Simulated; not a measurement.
# Ba: single points about a listed cell

How do energy, forces, pressure and gap of Ba change under random distortions, further strains and shifts, swapped elements, distortions that keep the symmetry, other functionals? Each case is one self-consistent run.

Method: DFT PBEsol, scalar-relativistic, plane waves, PAW.

**1. The structure to begin with**

It takes space group P6/mmm (No. 191, hexagonal). Conventional cell: a = 6.996 Å, b = 6.996 Å, c = 3.909 Å, α = 90.00°, β = 90.00°, γ = 120.00°. Ba (site symmetry -6m2) has 5 Ba at 3.91 to 4.04 Å as nearest neighbours.

As a file:

```
Ba
1.0
     6.99607    0.00000    0.00000
    -3.49803    6.05877    0.00000
     0.00000    0.00000    3.90939
Ba
2
Direct
  0.33333 0.66667 0.50000
  0.66667 0.33333 0.50000
```

The structure comes from the Materials Project (structure only).

**2. One element swapped, cell strained: Ba → Sr, first probe**

Against the listed cell: Sr takes all sites of Ba, and lengths are scaled by 0.944 as a first guess of the size; strain xx, yy, zz, yz, xz, xy = -2.3, -2.3, +3.7, +0.0, +0.0, +0.0 %.

input.yaml

```yaml
crystal:
  lattice:
    - [6.452669528, 0.0, 0.0]
    - [-3.226334764, 5.5881757334, 0.0]
    - [0.0, 0.0, 3.8272153701]
  atoms:
    - { symbol: Sr, position: [0.33333333, 0.66666667, 0.5] }
    - { symbol: Sr, position: [0.66666667, 0.33333333, 0.5] }
basis:
  ecutwfc: 420
kpoints:
  mp_grid: { grid: [3, 3, 6] }
hamiltonian:
  xc: pbesol
scf:
  occupations: { method: gaussian, width: 0.1 }
output:
  forces: true
  stress: true
  eigenvalues: true
```

On the command line:

```
dft run input.yaml --threads 1 --pin off --max-ram 1331MiB --backend cpu --events-out ev --progress --plain --runs-dir out
```

The log of the run (excerpt; [...] marks lines left out):

```text
Warning: RAYON_NUM_THREADS=1 ignored (pool sized by the plan → 1); use --threads N
[...]
Pseudopotentials: kind: paw
Pseudopotential: Sr, paw, valence charge 10, recommended cutoff 420 eV (normal), Sr.paw
Functional definition: PBEsol
[...]
Crystal: 2 atoms, lattice volume = 138.004 Å³
Basis set: ecut = 420 eV, 2725 PW (Γ), exchange–correlation on 90×90×54 points (8 copies of the dense FFT grid, shifted against one another)
Bands: 14, of which v1, the nominal top of the filled ones, is band 10 counted from 1 (9 counted from 0)
Symmetry: 24 space group operations
Space group: P6/mmm (ITA 191), of the structure as read, at distance tolerance 5.2e-5 Å
k-points: 12 of 54
[...]
SCF iter   1: F=—  HF=-6982.848956 eV  |F-HF|=—  |Δ(HF+E_count)|=         —  Δρ=1.80e-3  dr2=4.47e-3  ethr=1.77e-3  ⟨swp⟩=8.3  Hψ=1216  notcnv=0
[...]
SCF iter   6: F=-6982.850174 eV  HF=-6982.850174 eV  |F-HF|=9.40e-10  |Δ(HF+E_count)|=   3.20e-8  Δρ=1.50e-6  dr2=1.33e-9  ethr=2.97e-10  ⟨swp⟩=5.2  Hψ=939  notcnv=0
[...]
SCF converged after 6 iterations
Free energy (F): -6982.850174 eV
[...]
E sigma→0 (E₀):  -6982.842673 eV
Entropy (-TS):   -0.015002 eV (-7.501 meV/atom)
Fermi energy:    3.288894 eV
[...]
--- Forces (eV/Å), atoms counted from 1 ---
  atom   1  Sr     0.00000000     0.00000000     0.00000000
  atom   2  Sr     0.00000000    -0.00000000     0.00000000
[...]
--- Stress (GPa, compression-positive) ---
        1.310811      -0.000000       0.000000
        0.000000       1.310811       0.000000
        0.000000       0.000000       0.657396
  P = ⅓ Tr σ = 1.0930 GPa (10.930 kbar)
--- Band table (eV; the first three rows and the last of 12) ---
  k-point 0: bands = ["-33.5521", "-33.5111", "-15.6943", "-15.6943", "-15.4415", "-15.4415", "-15.3675", "-15.3158", "0.1849", "3.7809", "3.9527", "4.1790", "4.1790", "4.2026"]
[...]
```

Wall time 3.6 s (1 thread of an x86-64 CPU, shared host); peak memory 0.34 GiB.

**3. One element swapped, cell strained: Ba → Sr**

input.yaml: that of step 2 with these lines changed.

```diff
@@ -11,3 +11,3 @@
 kpoints:
-  mp_grid: { grid: [3, 3, 6] }
+  mp_grid: { grid: [9, 9, 12] }
 hamiltonian:
@@ -20 +20,2 @@
   eigenvalues: true
+  populations: true
```

On the command line:

```
dft run input.yaml --threads 1 --pin off --max-ram 1331MiB --backend cpu --events-out ev --progress --plain --runs-dir out
```

The log of the run (excerpt; [...] marks lines left out):

```text
Warning: RAYON_NUM_THREADS=1 ignored (pool sized by the plan → 1); use --threads N
[...]
Pseudopotentials: kind: paw
Pseudopotential: Sr, paw, valence charge 10, recommended cutoff 420 eV (normal), Sr.paw
Functional definition: PBEsol
[...]
Crystal: 2 atoms, lattice volume = 138.004 Å³
Basis set: ecut = 420 eV, 2725 PW (Γ), exchange–correlation on 90×90×54 points (8 copies of the dense FFT grid, shifted against one another)
Bands: 14, of which v1, the nominal top of the filled ones, is band 10 counted from 1 (9 counted from 0)
Symmetry: 24 space group operations
Space group: P6/mmm (ITA 191), of the structure as read, at distance tolerance 5.2e-5 Å
k-points: 84 of 972
[...]
SCF iter   1: F=—  HF=-6982.810815 eV  |F-HF|=—  |Δ(HF+E_count)|=         —  Δρ=1.64e-3  dr2=6.20e-3  ethr=1.77e-3  ⟨swp⟩=8.4  Hψ=8687  notcnv=0
[...]
SCF iter   6: F=-6982.811890 eV  HF=-6982.811889 eV  |F-HF|=2.48e-8  |Δ(HF+E_count)|=   3.85e-7  Δρ=3.94e-6  dr2=5.26e-8  ethr=5.00e-10  ⟨swp⟩=8.1  Hψ=7067  notcnv=0
[...]
SCF converged after 6 iterations
Free energy (F): -6982.811890 eV
[...]
E sigma→0 (E₀):  -6982.800743 eV
Entropy (-TS):   -0.022293 eV (-11.147 meV/atom)
Fermi energy:    3.324403 eV
[...]
--- Forces (eV/Å), atoms counted from 1 ---
  atom   1  Sr     0.00000000     0.00000000     0.00000000
  atom   2  Sr     0.00000000    -0.00000000     0.00000000
[...]
--- Stress (GPa, compression-positive) ---
        1.256691      -0.000000       0.000000
       -0.000000       1.256691       0.000000
        0.000000       0.000000       0.191566
  P = ⅓ Tr σ = 0.9016 GPa (9.016 kbar)
--- Band table (eV; the first three rows and the last of 84) ---
  k-point 0: bands = ["-33.5618", "-33.5207", "-15.7039", "-15.7039", "-15.4511", "-15.4511", "-15.3782", "-15.3265", "0.1806", "3.7719", "3.9448", "4.1726", "4.1726", "4.1996"]
[...]
--- Löwdin populations: 2 sites ---
  site symbol       q [e]
     0     Sr      9.4261
     1     Sr      9.4261
  spilling = 0.057394 (of n_electrons = 20.000000)
```

Wall time 20 s (1 thread of an x86-64 CPU, shared host); peak memory 0.45 GiB.

By site:

| atom | Löwdin electrons |
| --- | --- |
| Sr1 | 9.43 |
| Sr2 | 9.43 |

The Löwdin counts miss 1.15 of the 20 electrons, which the atomic orbitals do not span, so they are no charges.

**4. Random moves and strain, cell strained**

What differs from the listed cell: strain xx, yy, zz, yz, xz, xy = -2.0, -2.2, -2.9, -0.1, +0.2, +0.2 %; atoms moved by 0.10 Å root mean square, at most 0.10 Å.

input.yaml

```yaml
crystal:
  lattice:
    - [6.855516086, 0.0142719768, 0.0150415442]
    - [-3.4153981485, 5.9187063702, -0.0138824825]
    - [0.0084051961, -0.0041048632, 3.797897646]
  atoms:
    - { symbol: Ba, position: [0.3189333325, 0.6641843187, 0.4907811788] }
    - { symbol: Ba, position: [0.6810666675, 0.3358156813, 0.5092188212] }
basis:
  ecutwfc: 420
kpoints:
  mp_grid: { grid: [6, 6, 10] }
hamiltonian:
  xc: pbesol
scf:
  occupations: { method: gaussian, width: 0.1 }
output:
  forces: true
  stress: true
  eigenvalues: true
  populations: true
```

On the command line:

```
dft run input.yaml --threads 1 --pin off --max-ram 1331MiB --backend cpu --events-out ev --progress --plain --runs-dir out
```

The log of the run (excerpt; [...] marks lines left out):

```text
Warning: RAYON_NUM_THREADS=1 ignored (pool sized by the plan → 1); use --threads N
[...]
Pseudopotentials: kind: paw
Pseudopotential: Ba, paw, valence charge 10, recommended cutoff 420 eV (normal), Ba.paw
Functional definition: PBEsol
[...]
Crystal: 2 atoms, lattice volume = 154.287 Å³
Basis set: ecut = 420 eV, 3011 PW (Γ), exchange–correlation on 96×96×54 points (8 copies of the dense FFT grid, shifted against one another)
Bands: 14, of which v1, the nominal top of the filled ones, is band 10 counted from 1 (9 counted from 0)
Symmetry: 2 space group operations
Space group: P-1 (ITA 2), of the structure as read, at distance tolerance 5.4e-5 Å
k-points: 184 of 360
[...]
SCF iter   1: F=—  HF=-11723.670262 eV  |F-HF|=—  |Δ(HF+E_count)|=         —  Δρ=1.58e-3  dr2=6.52e-3  ethr=1.77e-3  ⟨swp⟩=6.5  Hψ=17074  notcnv=0
[...]
SCF iter   7: F=-11723.670781 eV  HF=-11723.670781 eV  |F-HF|=1.81e-9  |Δ(HF+E_count)|=   6.89e-8  Δρ=1.99e-6  dr2=2.19e-8  ethr=5.00e-10  ⟨swp⟩=6.1  Hψ=13290  notcnv=0
[...]
SCF converged after 7 iterations
Free energy (F): -11723.670781 eV
[...]
E sigma→0 (E₀):  -11723.656193 eV
Entropy (-TS):   -0.029175 eV (-14.587 meV/atom)
Fermi energy:    4.064774 eV
[...]
--- Forces (eV/Å), atoms counted from 1 ---
  atom   1  Ba     0.13604816     0.04058225    -0.03121648
  atom   2  Ba    -0.13604816    -0.04058225     0.03121648
[...]
--- Stress (GPa, compression-positive) ---
       -0.004187       0.434046       0.007641
        0.434046      -0.133869      -0.005349
        0.007641      -0.005349      -0.086717
  P = ⅓ Tr σ = -0.0749 GPa (-0.749 kbar)
--- Band table (eV; the first three rows and the last of 184) ---
  k-point 0: bands = ["-25.1350", "-25.0415", "-10.6222", "-10.4656", "-10.1260", "-9.9989", "-9.7655", "-9.6665", "1.8247", "4.1176", "4.3712", "4.7925", "4.8713", "5.0709"]
[...]
--- Löwdin populations: 2 sites ---
  site symbol       q [e]
     0     Ba      9.0181
     1     Ba      9.0181
  spilling = 0.098188 (of n_electrons = 20.000000)
```

Wall time 54 s (1 thread of an x86-64 CPU, shared host); peak memory 0.61 GiB.

By site:

| atom | Löwdin electrons |
| --- | --- |
| Ba1 | 9.02 |
| Ba2 | 9.02 |

The Löwdin counts miss 1.96 of the 20 electrons, which the atomic orbitals do not span, so they are no charges.

**5. A change within the space group**

Against the listed cell: strain xx, yy, zz, yz, xz, xy = +1.9, +1.9, +0.4, +0.0, +0.0, +0.0 %.

input.yaml

```yaml
crystal:
  lattice:
    - [7.131510932, 0.0, 0.0]
    - [-3.5657554661, 6.1760696345, 0.0]
    - [0.0, 0.0, 3.9264385059]
  atoms:
    - { symbol: Ba, position: [0.33333333, 0.66666667, 0.5] }
    - { symbol: Ba, position: [0.66666667, 0.33333333, 0.5] }
basis:
  ecutwfc: 420
kpoints:
  mp_grid: { grid: [9, 9, 12] }
hamiltonian:
  xc: pbesol
scf:
  occupations: { method: gaussian, width: 0.1 }
output:
  forces: true
  stress: true
  eigenvalues: true
  populations: true
```

On the command line:

```
dft run input.yaml --threads 1 --pin off --max-ram 1331MiB --backend cpu --events-out ev --progress --plain --runs-dir out
```

The log of the run (excerpt; [...] marks lines left out):

```text
Warning: RAYON_NUM_THREADS=1 ignored (pool sized by the plan → 1); use --threads N
[...]
Pseudopotentials: kind: paw
Pseudopotential: Ba, paw, valence charge 10, recommended cutoff 420 eV (normal), Ba.paw
Functional definition: PBEsol
[...]
Crystal: 2 atoms, lattice volume = 172.939 Å³
Basis set: ecut = 420 eV, 3391 PW (Γ), exchange–correlation on 96×96×54 points (8 copies of the dense FFT grid, shifted against one another)
Bands: 14, of which v1, the nominal top of the filled ones, is band 10 counted from 1 (9 counted from 0)
Symmetry: 24 space group operations
Space group: P6/mmm (ITA 191), of the structure as read, at distance tolerance 5.6e-5 Å
k-points: 84 of 972
[...]
SCF iter   1: F=—  HF=-11723.656692 eV  |F-HF|=—  |Δ(HF+E_count)|=         —  Δρ=1.63e-3  dr2=5.28e-3  ethr=1.77e-3  ⟨swp⟩=6.6  Hψ=7828  notcnv=0
[...]
SCF iter   6: F=-11723.657865 eV  HF=-11723.657865 eV  |F-HF|=7.46e-9  |Δ(HF+E_count)|=   1.77e-7  Δρ=4.07e-6  dr2=3.85e-8  ethr=5.00e-10  ⟨swp⟩=7.1  Hψ=6789  notcnv=0
[...]
SCF converged after 6 iterations
Free energy (F): -11723.657865 eV
[...]
E sigma→0 (E₀):  -11723.641128 eV
Entropy (-TS):   -0.033474 eV (-16.737 meV/atom)
Fermi energy:    3.410526 eV
[...]
--- Forces (eV/Å), atoms counted from 1 ---
  atom   1  Ba    -0.00000000    -0.00000000     0.00000000
  atom   2  Ba     0.00000000     0.00000000     0.00000000
[...]
--- Stress (GPa, compression-positive) ---
       -0.261462      -0.000000      -0.000000
       -0.000000      -0.261462      -0.000000
       -0.000000      -0.000000      -0.407450
  P = ⅓ Tr σ = -0.3101 GPa (-3.101 kbar)
--- Band table (eV; the first three rows and the last of 84) ---
  k-point 0: bands = ["-25.8790", "-25.8242", "-11.2114", "-11.2114", "-10.8772", "-10.8772", "-10.6133", "-10.5484", "1.2013", "3.5456", "3.6109", "4.1464", "4.1464", "4.3351"]
[...]
--- Löwdin populations: 2 sites ---
  site symbol       q [e]
     0     Ba      9.1296
     1     Ba      9.1296
  spilling = 0.087040 (of n_electrons = 20.000000)
```

It took 31 s on 1 thread of an x86-64 CPU, shared host; peak memory 0.5 GiB.

Per atom:

| atom | Löwdin electrons |
| --- | --- |
| Ba1 | 9.13 |
| Ba2 | 9.13 |

The Löwdin counts miss 1.74 of the 20 electrons, which the atomic orbitals do not span, so they are no charges.

[end of part 1 of 2]
